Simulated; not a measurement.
# CaPd: one candidate of a structure search

The task: take a trial cell of CaPd to zero force and stress.

Program: an electronic-structure code. Level of theory: DFT PBE, scalar-relativistic, plane waves, PAW. These are calculated values, not measurements.

### 1 The starting structure

It takes space group P3m1 (No. 156, trigonal). The conventional cell has a = 4.958 Å, b = 4.958 Å, c = 16.000 Å, α = 90.00°, β = 90.00°, γ = 120.00°. Ca (site symmetry 3m) has 3 Pd at 3.04 Å as nearest neighbours. Pd (site symmetry 3m) is surrounded by 3 Ca at 3.04 Å.

Structure file:

```cif
data_structure
_symmetry_space_group_name_H-M 'P3m1'
_symmetry_Int_Tables_number 156
_cell_length_a 4.9578
_cell_length_b 4.9578
_cell_length_c 16.0000
_cell_angle_alpha 90.000
_cell_angle_beta 90.000
_cell_angle_gamma 120.000
_cell_volume 340.59
loop_
_atom_site_label
_atom_site_type_symbol
_atom_site_symmetry_multiplicity
_atom_site_Wyckoff_symbol
_atom_site_fract_x
_atom_site_fract_y
_atom_site_fract_z
_atom_site_occupancy
Ca1 Ca 1 a 0.00000 0.00000 0.46837 1
Pd1 Pd 1 c 0.66667 0.33333 0.53163 1
```

A structure generator made this guess: thin slice cut from a crystal along (111). Its size is a rough estimate.

It is a sheet, periodic along a and b, with vacuum along c; volumes and pressures of the box carry no meaning, and space groups named for it are those of the box.

### 2 Probe: one point on a coarse mesh

Contents of input.yaml:

```yaml
crystal:
  lattice:
    - [4.957788, 0.0, 0.0]
    - [-2.478894, 4.29357, 0.0]
    - [0.0, 0.0, 16.0]
  atoms:
    - { symbol: Ca, position: [0.0, 0.0, 0.46837487] }
    - { symbol: Pd, position: [0.66666667, 0.33333333, 0.53162513] }
  periodic: [true, true, false]
basis:
  ecutwfc: 420
kpoints:
  mp_grid: { grid: [6, 6, 1] }
hamiltonian:
  xc: pbe
scf:
  occupations: { method: gaussian, width: 0.1 }
  lower_state_search: "off"
output:
  forces: true
  stress: true
  eigenvalues: true
```

Command:

```sh
$ dft run input.yaml --threads 1 --pin off --max-ram 2560MiB --backend cpu --events-out ev --progress --plain --runs-dir out
```

Output (excerpt; [...] marks lines left out):

```text
Warning: crystal.periodic: the lattice vector that does not repeat stood 0.000° off the slab's normal, 16.000 Å along it as the deck builds it. The run solves the slab on a vector along the normal, 25.824 Å long, with every atom where it was (on the deck's vector they left 14.99 Å outside [...]
Warning: RAYON_NUM_THREADS=1 ignored (pool sized by the plan → 1); use --threads N
[...]
Pseudopotentials: kind: paw
Pseudopotential: Ca, paw, valence charge 10, recommended cutoff 420 eV (normal), Ca.paw
Pseudopotential: Pd, paw, valence charge 18, recommended cutoff 420 eV (normal), Pd.paw
Functional definition: PBE
[...]
Crystal: 2 atoms, lattice volume = 549.706 Å³
Basis set: ecut = 420 eV, 10773 PW (Γ), exchange–correlation on 72×72×360 points (8 copies of the dense FFT grid, shifted against one another)
[...]
SCF iter   9: F=-8788.677563 eV  HF=-8788.677563 eV  |F-HF|=9.30e-9  |Δ(HF+E_count)|=   1.89e-8  Δρ=8.04e-7  dr2=6.01e-9  ethr=3.57e-10  ⟨swp⟩=9.4  Hψ=625  notcnv=0
[...]
SCF converged after 9 iterations
Free energy (F): -8788.677563 eV
[...]
E sigma→0 (E₀):  -8788.677563 eV
Fermi energy:    -3.222977 eV
[...]
--- Forces (eV/Å), atoms counted from 1 ---
  atom   1  Ca     0.00000000    -0.00000000     0.76146163
  atom   2  Pd    -0.00000000     0.00000000    -0.76151064
[...]
--- 2D stress c σ (N/m, compression-positive) ---
       -2.351515       0.000000       0.000000
        0.000000      -2.351515       0.000000
        0.000000       0.000000       0.000000
  P = ½ c Tr σ = -2.3515 N/m
--- Band table (eV; the first three rows and the last of 7) ---
  k-point 0: bands = ["-86.1296", "-51.9305", "-51.9305", "-51.8443", "-45.4241", "-26.5332", "-26.3300", "-26.3300", "-5.6332", "-4.7281", "-4.7281", "-4.5355", "-4.5355", "-4.4660", "-2.5828 (-2.5828°)", "-1.5192", "-0.9031", "-0.9031"]
[...]
  ° read free of the cell's end (the report's vacuum.weakly_bound_levels)
```

Run time: 8.1 s. Hardware: 1 thread of Arm Neoverse V1, shared host; peak memory 0.53 GiB.

The probe gives largest force 0.76 eV/Å, gap on this mesh 0.86 eV. A guess like this is first relaxed loosely on the coarse mesh.

[end of part 1 of 3]
